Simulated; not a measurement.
# WSe2: a W vacancy, part 2 of 4

What does a W vacancy do to the electrons of WSe2 (P-6m2 host)? The defect is relaxed in a supercell and its densities are compared with the perfect crystal's.

DFT PBE, scalar-relativistic, plane waves, PAW. Earlier steps stand in the parts before.

## 4. The neutral defect

input.yaml

```yaml
crystal:
  lattice:
    - [-6.635875, 11.493672, 1.0e-06]
    - [6.635876, 11.493672, 2.0e-06]
    - [1.658969, 2.873418, -16.658142]
  atoms:
    - { symbol: W, position: [0.5020387383, 0.2523919001, 0.0001655503] }
    - { symbol: W, position: [0.748099874, 0.0078485291, -0.0088180892] }
    - { symbol: W, position: [-0.0002256087, 9.90383e-05, 0.000413611] }
    - { symbol: W, position: [7.81329e-05, 0.2491623931, 0.00272992] }
    - { symbol: W, position: [5.32278e-05, 0.4993515513, 0.0004013497] }
    - { symbol: W, position: [-0.001669113, 0.7515480519, -0.0023097148] }
    - { symbol: W, position: [0.247999654, 0.0016565549, 0.008710826] }
    - { symbol: W, position: [0.2472996317, 0.2489733411, 0.0061104994] }
    - { symbol: W, position: [0.2497412153, 0.4997043722, 0.0010987979] }
    - { symbol: W, position: [0.4999869474, 0.4997178362, 0.000103905] }
    - { symbol: W, position: [0.5038546117, 0.7438922554, 0.0015042619] }
    - { symbol: W, position: [0.7501892224, 0.2503668993, -0.0012164851] }
    - { symbol: W, position: [0.7504946572, 0.4991777991, -0.0009000339] }
    - { symbol: W, position: [0.7495924989, 0.7464173041, -0.0080354026] }
    - { symbol: W, position: [0.2499471762, 0.7504294824, 0.001716185] }
    - { symbol: Se, position: [0.8385351485, 0.1117319929, 0.8961709047] }
    - { symbol: Se, position: [0.3492987287, 0.0975561913, 0.9168238098], spin: 0.2 }
    - { symbol: Se, position: [0.3333062284, 0.354220306, 0.9026065342] }
    - { symbol: Se, position: [0.3327042349, 0.6092104571, 0.9005258602] }
    - { symbol: Se, position: [0.5890157849, 0.1163890787, 0.8915890352], spin: 0.2 }
    - { symbol: Se, position: [0.5836905956, 0.3602314802, 0.8978302783] }
    - { symbol: Se, position: [0.8363169452, 0.3568341792, 0.8993497558] }
    - { symbol: Se, position: [0.8385782983, 0.6010383232, 0.8962462681] }
    - { symbol: Se, position: [0.8329770233, 0.8596375829, 0.8941491799] }
    - { symbol: Se, position: [0.08761263, 0.1074615025, 0.9027342402] }
    - { symbol: Se, position: [0.0859585035, 0.3545835869, 0.9019300264] }
    - { symbol: Se, position: [0.0843195563, 0.6067915717, 0.8992662543] }
    - { symbol: Se, position: [0.0849902287, 0.8591528295, 0.8993906794] }
    - { symbol: Se, position: [0.3344874994, 0.8619902577, 0.9046458586] }
    - { symbol: Se, position: [0.5838323997, 0.6068666749, 0.8983263942] }
    - { symbol: Se, position: [0.5892147153, 0.8483042077, 0.8934958527], spin: 0.2 }
    - { symbol: Se, position: [0.8295540897, 0.0584149783, 0.0986611499] }
    - { symbol: Se, position: [0.3159226449, 0.0633712428, 0.115740228], spin: 0.2 }
    - { symbol: Se, position: [0.3349755162, 0.3071789042, 0.1026423608] }
    - { symbol: Se, position: [0.3337030795, 0.5577690797, 0.1014912742] }
    - { symbol: Se, position: [0.5743113911, 0.0596574612, 0.0885968554], spin: 0.2 }
    - { symbol: Se, position: [0.5850962846, 0.308387933, 0.1009198091] }
    - { symbol: Se, position: [0.8312494274, 0.3086209746, 0.101119952] }
    - { symbol: Se, position: [0.8307417628, 0.560914301, 0.0991047073] }
    - { symbol: Se, position: [0.8241010626, 0.8148359843, 0.0922402156] }
    - { symbol: Se, position: [0.0773277256, 0.0585134891, 0.1045078405] }
    - { symbol: Se, position: [0.0788999064, 0.3107556438, 0.1041719059] }
    - { symbol: Se, position: [0.0805461187, 0.5610211119, 0.1002020454] }
    - { symbol: Se, position: [0.0804302125, 0.8083824536, 0.1004814135] }
    - { symbol: Se, position: [0.335637751, 0.8059588296, 0.1038435895] }
    - { symbol: Se, position: [0.5856899288, 0.5539937797, 0.1015427058] }
    - { symbol: Se, position: [0.5781129178, 0.8163188288, 0.0909574325], spin: 0.2 }
magnetization:
  spin_polarized: true
basis:
  ecutwfc: 420
  fft_grid_basis: typed
kpoints:
  mp_grid: { grid: [1, 1, 1] }
hamiltonian:
  xc: pbe
  pseudopotentials: { kind: paw }
scf:
  occupations: { method: gaussian, width: 0.05 }
output:
  forces: true
  stress: false
  eigenvalues: true
  bader: true
  write_density: true
  volumetric_format: npy
  populations: true
```

Run with:

```sh
> dft run input.yaml --threads 8 --pin off --max-ram 16384MiB --backend cpu --events-out ev --progress --plain --runs-dir out
```

Standard output:

```text
Warning: RAYON_NUM_THREADS=8 ignored (pool sized by the plan → 8); use --threads N
Engine: dft, x86_64-unknown-linux-gnu
Pseudopotentials: kind: paw
Pseudopotential: W, paw, valence charge 14, recommended cutoff 420 eV (normal), W.paw
Pseudopotential: Se, paw, valence charge 16, recommended cutoff 420 eV (normal), Se.paw
Functional definition: PBE
  parameter kappa = 0.804
  parameter beta = 0.06672455060314922
  exchange = pbe_x(kappa = kappa, mu = beta*pi^2/3)
  correlation = pbe_c(beta = beta)
Crystal: 47 atoms, lattice volume = 2541.052 Å³
Basis set: ecut = 420 eV, 49711 PW (Γ), exchange–correlation on 180×180×240 points (8 copies of the dense FFT grid, shifted against one another)
Bands: 434, of which v1, the nominal top of the filled ones, is band 361 counted from 1 (360 counted from 0)
Symmetry: 1 space group operations
Space group: P1 (ITA 1), of the structure as read, at distance tolerance 1.4e-4 Å
Magnetic group: BNS 1.1 (UNI 1), of the structure as read, at distance tolerance 1.4e-4 Å
k-points: 1
Non-local potential: W, projectors of the file, l = 0: 3, l = 1: 2, l = 2: 2, l = 3: 1
Non-local potential: Se, projectors of the file, l = 0: 2, l = 1: 2, l = 2: 3, l = 3: 1
PAW form: soft (Blöchl's): semilocal exchange-correlation on the pseudo side does not see the compensation charge
PAW one-centre angular grid: W, 590 points (default); XC on 64 Gauss nodes
PAW one-centre angular grid: Se, 590 points (default); XC on 64 Gauss nodes
Initial density: superposition of atomic densities (neutral atoms: chi_scale 0, normalization atom)
Starting moments: Σ|m| = 1.2 μB on 6 of 47 sites
Initial wavefunctions: pseudopotential atomic-orbital guess
Functional: x = pbe(κ = 0.804, μ = 0.2195149727645171), c = pbe(β = 0.06672455060314922)
iter 1 solved again at ethr=2.34e-3 eV; its pass at ethr=3.10e-3 eV (dr2=1.69e1 eV) is discarded
SCF iter   1: F=—  HF=-330807.096984 eV  |F-HF|=—  |Δ(HF+E_count)|=         —  Δρ=1.02e-2 (↑1.02e-2 ↓1.02e-2)  dr2=1.69e1  dr2_m=2.41e-2  M=0.047 μB ∫|m|=0.333 μB  β_m=0.30  ethr=2.34e-3  ⟨swp⟩=2.0  Hψ=4336  notcnv=0
Mixer restart at iter 1: flushing history
preconditioner: auto → Resta (q_TF=auto, 2.212 Å⁻¹)  ε∞=3.0  [insulator: Δε(μ)=0.145 eV  Ē_g=8.678 eV  σ=0.050 eV  W_gap=0.96  n_scr=456 (ndim 8)  ℏωp=12.4 eV  f_vac=0.592  D(μ)=3.57/eV (n_scr^D=2)  ε∞_Penn≈3.0  vacuum switching on, ρ_ref=5.5e-3 e/Å³]
spin=Collinear: Resta preconditioning applied to the charge; magnetization (m = ρ↑ − ρ↓) channel mixes plain (no charge-response kernel on spin).
[... 16 lines left out ...]
SCF iter  18: F=—  HF=-330804.989195 eV  |F-HF|=—  |Δ(HF+E_count)|=   3.13e-8  Δρ=1.02e-6 (↑1.02e-6 ↓7.14e-7)  dr2=8.16e-8  dr2_m=1.34e-8  M=-0.000 μB ∫|m|=0.002 μB  β_m=0.54  ethr=5.85e-11  ⟨swp⟩=2.5  Hψ=1596  notcnv=0  defer=132
SCF iter  19: F=—  HF=-330804.989195 eV  |F-HF|=—  |Δ(HF+E_count)|=   4.41e-8  Δρ=6.32e-7 (↑5.77e-7 ↓6.32e-7)  dr2=8.40e-8  dr2_m=3.86e-9  M=-0.000 μB ∫|m|=0.001 μB  β_m=0.48  ethr=1.13e-11  ⟨swp⟩=3.0  Hψ=1610  notcnv=0  defer=132
SCF iter  20: F=-330804.989195 eV  HF=-330804.989195 eV  |F-HF|=1.91e-8  |Δ(HF+E_count)|=   1.12e-8  Δρ=4.12e-7 (↑3.14e-7 ↓4.12e-7)  dr2=3.03e-8  dr2_m=6.65e-10  M=-0.000 μB ∫|m|=0.001 μB  ethr=1.13e-11  ⟨swp⟩=13.0  Hψ=3728  notcnv=0
SCF 1 converged in 20 iterations: F = -330804.989195 eV  dr2 = 3.03e-8
iteration 20: the least curvature of the free energy that was read at this close is 0.169 (0.284 in the run's own bands): not negative
WARN: the starting moments were not kept: the SCF closed with an absolute magnetisation of 7.1e-4 μB, where they sum to 1.2 μB in size (6 sites). That is at most 0.1 of that sum. Measured as dr2_m measures the in/out step, that magnetisation stands 1.3e-8 eV from none, at or under the dr2_threshold of 1.0e-7 eV: it is no larger than a step whose dr2_m would equal this threshold. The system may hold no moment; this SCF shows only that its start led to no more than that. To try another start: raise the starting moments (crystal.atoms[].spin, magnetization.per_species, magnetization.initial_magnetization, or on a non-collinear deck that types none of these the spinor_matrix: blocks that start its atoms; where the total moment is fixed, keep their sum and leave initial_magnetization as it is; typed ones take the place of any that the run laid by itself, positive ones on a crystal's lanthanoids without a Hubbard term where scf.initial_density.shell_occupations: [] is typed) or, if the notice of its spin-set hold's release reads "site moments contracting" or "site moments show no strong build", lengthen the hold (scf.mixing.spin_hold: { on: { confirm: 4 } }). Each may lead to a state that holds a moment. A second SCF, from the converged charge density, with the starting moments and any scf.initial_density.shell_occupations laid on it anew, would have followed, and was not run: the deck does not ask for one (magnetization.retry_lost_moments is false, the default). To let it run, set magnetization.retry_lost_moments: true and run the deck again, where that key's refused combinations let it; where memory then withholds it, that run's warning says so.
SCF converged after 20 iterations
Magnetization: -0.0000 μB (361.0000 up, 361.0000 down)
Absolute magnetization: 0.0007 μB (∫|ρ↑−ρ↓|, with the PAW one-centre terms)
Spin contamination: 0.0000 ħ² per cell (⟨S²⟩ above its minimum at these occupations)
Per-site moments (μB) at R_I (Å): [(-2.3431350488236585e-5, 1.0142803357106316), (-3.367234279200246e-5, 1.0186843755725814), (2.086293370886951e-6, 1.0477014882363909), (8.781070467529499e-7, 1.0475234844901071), (1.419241137354968e-7, 1.0480075761349694), (-3.7129893375929224e-7, 1.0498674128202752), (-1.7907118674943665e-5, 1.0426073754382519), (-1.9930395256810104e-5, 1.030435309285874), (1.4520225777553167e-6, 1.0505845506732885), (7.976506552967859e-6, 1.0474964055831675), (-1.5949791151454874e-5, 1.0116110002882037), (2.0359571054939517e-6, 1.0479969612021516), (-4.991894361411773e-6, 1.0483189609400876), (2.9926931371815417e-5, 1.0179619705977696), (2.5783176495856063e-6, 1.0499257403190407), (2.076757483221832e-6, 1.0397063515529756), (1.3434023439483182e-5, 1.030435309285874), (1.2820042984627588e-6, 1.04442156367325), (-8.931809711861088e-7, 1.0474964055831675), (5.7058691978612975e-5, 1.0186843755725814), (1.956051859365056e-6, 1.0480384472704163), (3.7099814104853796e-7, 1.0483189609400876), (-1.4560548959149687e-6, 1.0380362873228486), (-9.21147842414773e-7, 1.0551095947567113), (2.4033579156772084e-7, 1.0475234844901071), (5.798765156808425e-7, 1.0476866834888108), (-4.041470141404536e-7, 1.0498674128202752), (7.332006525288845e-7, 1.0502091648489125), (7.602683115687698e-7, 1.0441772647046932), (-1.0896477362356122e-6, 1.0481565109327124), (-5.8718602225854284e-5, 1.0179619705977696), (5.829218371981693e-7, 1.0479969612021516), (-6.552312275112203e-6, 1.0458776709710467), (1.2481157246381792e-6, 1.0440014339830348), (-1.333423587483022e-7, 1.0499257403190407), (1.685106345287546e-5, 1.0142803357106316), (9.478021066631693e-7, 1.0419762636964955), (3.549392505576577e-8, 1.047759764643662), (5.869298096512785e-7, 1.0484842715193559), (-1.4187422227014304e-6, 1.050934954630501), (-2.521244015178697e-7, 1.0434091938003556), (5.205539939753419e-7, 1.0448102461262283), (1.9676382352812191e-7, 1.0480075761349694), (-1.2754151545956196e-6, 1.0477014882363909), (9.953828443050645e-7, 1.0448700143461878), (9.770559643904422e-7, 1.0410081147965402), (4.25581521022992e-5, 1.0116110002882037)]
Free energy (F): -330804.989195 eV
Harris-Foulkes:  -330804.989195 eV  (|F-HF|=1.91e-8)
Internal energy: -330804.989092 eV  (E = F + TS)
E sigma→0 (E₀):  -330804.989143 eV
Entropy (-TS):   -0.000103 eV (-0.002 meV/atom)
Fermi energy:    1.853325 eV
--- Per-component energies (eV) ---
  E_band       = -21259.942510
  E_kinetic    = 10546.894989
  E_local      = -493087.276422  (includes V_loc(G=0)·N_el)
  E_nonlocal   = -19037.870609
  E_hartree    = 240963.331296
  E_xc         = -7339.135069
  E_vxc        = -6724.287820  (∫ρ·V_xc dr)
  E_paw        = -189606.736727  (= ΣΔE_a)
  E_vpaw       = 5115.914162  (= ΣTr[D̂ρ^β])
  E_aug_tail   = -0.019882  (compensation charges beyond the density's cutoff)
  E_ewald      = 126755.823333
  E_smearing   = -0.000103  (= −TS)
  E_closure    = 0.000000  (closes the sum)
  Σ components = -330804.989195   (vs F -330804.989195, Δ=0.00e0)
--- Forces (eV/Å), atoms counted from 1 ---
  atom   1  W     -0.01271517    -0.00237041     0.00262251
  atom   2  W      0.02646588    -0.00476848     0.00230105
  atom   3  W      0.00984996     0.00805192     0.00558782
  atom   4  W      0.00179641    -0.00498079     0.00098910
  atom   5  W      0.00522985    -0.00621811     0.00832033
  atom   6  W     -0.00203672     0.00284657    -0.00502661
  atom   7  W      0.01518619     0.03575048    -0.02888427
  atom   8  W     -0.00436128    -0.01041752     0.01679110
  atom   9  W     -0.00349750    -0.00251882     0.00116956
  atom  10  W     -0.01094791     0.00082679    -0.00187485
  atom  11  W     -0.00058037     0.02206584     0.01576915
  atom  12  W      0.00202159     0.00258460     0.00011397
  atom  13  W     -0.00325833    -0.00650169     0.00117073
  atom  14  W      0.01766734     0.00465613    -0.02072753
  atom  15  W      0.00466936    -0.00353889     0.00232278
  atom  16  Se    -0.00730379     0.00875150    -0.00923684
  atom  17  Se     0.01359537     0.01647548    -0.01477001
  atom  18  Se    -0.00183051    -0.00490174     0.00057588
  atom  19  Se     0.00263188    -0.00226095     0.00195278
  atom  20  Se    -0.00054032    -0.01560318    -0.01068581
  atom  21  Se     0.00083310    -0.00395946    -0.00616092
  atom  22  Se     0.00202173    -0.00092106     0.00161787
  atom  23  Se    -0.01407919     0.00017489    -0.00344966
  atom  24  Se    -0.00495115     0.00090180    -0.00495552
  atom  25  Se    -0.00302934    -0.00834755    -0.00201916
  atom  26  Se     0.01019512     0.00634352    -0.00794241
  atom  27  Se     0.00456882     0.00171273    -0.00158608
  atom  28  Se     0.00012492    -0.00037095     0.00124121
  atom  29  Se    -0.00017575     0.00394247    -0.00120302
  atom  30  Se    -0.00125962    -0.00760687    -0.00987528
  atom  31  Se     0.00748718    -0.01315963     0.01193066
  atom  32  Se    -0.00628009    -0.00266392     0.00028499
  atom  33  Se    -0.02544692    -0.01070826     0.00529246
  atom  34  Se    -0.00339723     0.00261546    -0.00075821
  atom  35  Se     0.00052931     0.00120973    -0.00038423
  atom  36  Se     0.01422391    -0.00882178     0.00727743
  atom  37  Se     0.00453014     0.01069327     0.00606629
  atom  38  Se    -0.00215743     0.00133919    -0.00163073
  atom  39  Se    -0.01263765     0.00503707     0.00255699
  atom  40  Se     0.00343460    -0.00364730     0.00277069
  atom  41  Se    -0.00027465    -0.00936229     0.01685744
  atom  42  Se    -0.00139500     0.00476317     0.00917821
  atom  43  Se    -0.00125392     0.00258262    -0.00253616
  atom  44  Se    -0.00382526    -0.00223954    -0.00024640
  atom  45  Se     0.00118867    -0.00186980     0.00195089
  atom  46  Se    -0.00943258    -0.01369733     0.00182520
  atom  47  Se    -0.01158105     0.00812758     0.00539767
  max |Σ_I F_I| component: 1.89e-5 eV/Å
--- Band table (eV) ---
[... 2 lines left out ...]
--- Löwdin populations: 47 sites ---
  site symbol       q [e]    m [muB]
     0      W     13.5302    -0.0000
     1      W     13.5165    -0.0001
     2      W     13.6174     0.0000
     3      W     13.5997     0.0000
     4      W     13.6183     0.0000
     5      W     13.6007    -0.0000
     6      W     13.5117    -0.0000
     7      W     13.5185    -0.0000
     8      W     13.6030     0.0000
     9      W     13.6173     0.0000
    10      W     13.5235    -0.0000
    11      W     13.6020     0.0000
    12      W     13.6027    -0.0000
    13      W     13.5178     0.0000
    14      W     13.6017     0.0000
    15     Se     16.0648     0.0000
    16     Se     16.1203     0.0000
    17     Se     16.0795     0.0000
    18     Se     16.0973    -0.0000
    19     Se     16.2018     0.0001
    20     Se     16.0748     0.0000
    21     Se     16.0895     0.0000
    22     Se     16.0655    -0.0000
    23     Se     16.0963    -0.0000
    24     Se     16.0917     0.0000
    25     Se     16.0852     0.0000
    26     Se     16.0960    -0.0000
    27     Se     16.0977     0.0000
    28     Se     16.0853     0.0000
    29     Se     16.0755    -0.0000
    30     Se     16.1980    -0.0001
    31     Se     16.0961    -0.0000
    32     Se     16.2686    -0.0000
    33     Se     16.0802     0.0000
    34     Se     16.0950    -0.0000
    35     Se     16.1051     0.0000
    36     Se     16.0810     0.0000
    37     Se     16.0898     0.0000
    38     Se     16.0913     0.0000
    39     Se     16.0958    -0.0000
    40     Se     16.0627    -0.0000
    41     Se     16.0643     0.0000
    42     Se     16.0991     0.0000
    43     Se     16.0986    -0.0000
    44     Se     16.0871     0.0000
    45     Se     16.0791     0.0000
    46     Se     16.1212     0.0001
  spilling = 0.004411 (of n_electrons = 722.000000)
--- Bader charges: 47 sites ---
  site symbol  charge [e]  shift [e]    m [muB]
     0      W      1.1546     0.0023     0.0000
     1      W      1.1676     0.0022    -0.0001
     2      W      1.0738     0.0022     0.0000
     3      W      1.0900     0.0022     0.0000
     4      W      1.0723     0.0022     0.0000
     5      W      1.0853     0.0021     0.0000
     6      W      1.1704     0.0022     0.0000
     7      W      1.1632     0.0022     0.0000
     8      W      1.0801     0.0021     0.0000
     9      W      1.0711     0.0022     0.0000
    10      W      1.1628     0.0023     0.0000
    11      W      1.0846     0.0022     0.0000
    12      W      1.0834     0.0022     0.0000
    13      W      1.1683     0.0022     0.0001
    14      W      1.0822     0.0021     0.0000
    15     Se     -0.5225     0.0011     0.0000
    16     Se     -0.4281     0.0008     0.0000
    17     Se     -0.5304     0.0011     0.0000
    18     Se     -0.5470     0.0011     0.0000
    19     Se     -0.4868     0.0007     0.0001
    20     Se     -0.5256     0.0011     0.0000
    21     Se     -0.5371     0.0011     0.0000
    22     Se     -0.5232     0.0012     0.0000
    23     Se     -0.5385     0.0010     0.0000
    24     Se     -0.5424     0.0011     0.0000
    25     Se     -0.5390     0.0011     0.0000
    26     Se     -0.5445     0.0011     0.0000
    27     Se     -0.5462     0.0011     0.0000
    28     Se     -0.5338     0.0010     0.0000
    29     Se     -0.5268     0.0011     0.0000
    30     Se     -0.4855     0.0007    -0.0001
    31     Se     -0.5439     0.0011     0.0000
    32     Se     -0.5356     0.0006     0.0000
    33     Se     -0.5302     0.0011     0.0000
    34     Se     -0.5432     0.0011     0.0000
    35     Se     -0.4140     0.0008     0.0000
    36     Se     -0.5356     0.0011     0.0000
    37     Se     -0.5372     0.0011     0.0000
    38     Se     -0.5407     0.0011     0.0000
    39     Se     -0.5416     0.0010     0.0000
    40     Se     -0.5181     0.0011     0.0000
    41     Se     -0.5180     0.0011     0.0000
    42     Se     -0.5481     0.0011     0.0000
    43     Se     -0.5478     0.0011     0.0000
    44     Se     -0.5336     0.0010     0.0000
    45     Se     -0.5341     0.0011     0.0000
    46     Se     -0.4304     0.0008     0.0001
  estimated error of the sums over rays = 8.7e-4 e
```

Wall time 8.1 min (8 threads of Intel Xeon 6975P-C (Granite Rapids), shared host); peak memory 5.7 GiB.

Density of the defect cell less that of the perfect one in a lattice plane of the grid's cell (edges 13.27 and 13.27 Å, at 0.000 of the third edge), which holds W.

Ten even steps from '0' (-4.11 e/Å³) to '9' (0.59 e/Å³):
```
888888778887217888778888
888888888888888888888888
888888888888888888888888
888888888887788887788889
888888888888888889978888
888888888888999889998888
888888888888888888888888
888888888888888888888888
888888888888888888888888
888888888888888888888888
888888888888888888898888
888888888888888888888888
888888888888888888888888
888888888888988888888888
888889978887898888888888
888888888888788888888888
888888888888888888888888
888888888888888888888888
888889988871278889988888
888888988880107887988888
```
Columns run along the first of these edges and rows up along the second, over one cell in 24 and 20 even steps from the bottom left corner. Atoms in the plane (fractional): W at (0.50, 0.25), W at (0.75, 0.01), W at (1.00, 0.00), W at (0.00, 0.25), W at (0.00, 0.50), W at (1.00, 0.75), W at (0.25, 0.00), W at (0.25, 0.25), W at (0.25, 0.50), W at (0.50, 0.50), W at (0.50, 0.74), W at (0.75, 0.25), W at (0.75, 0.50), W at (0.75, 0.75), W at (0.25, 0.75).

(Part 2 of 4 ends here.)
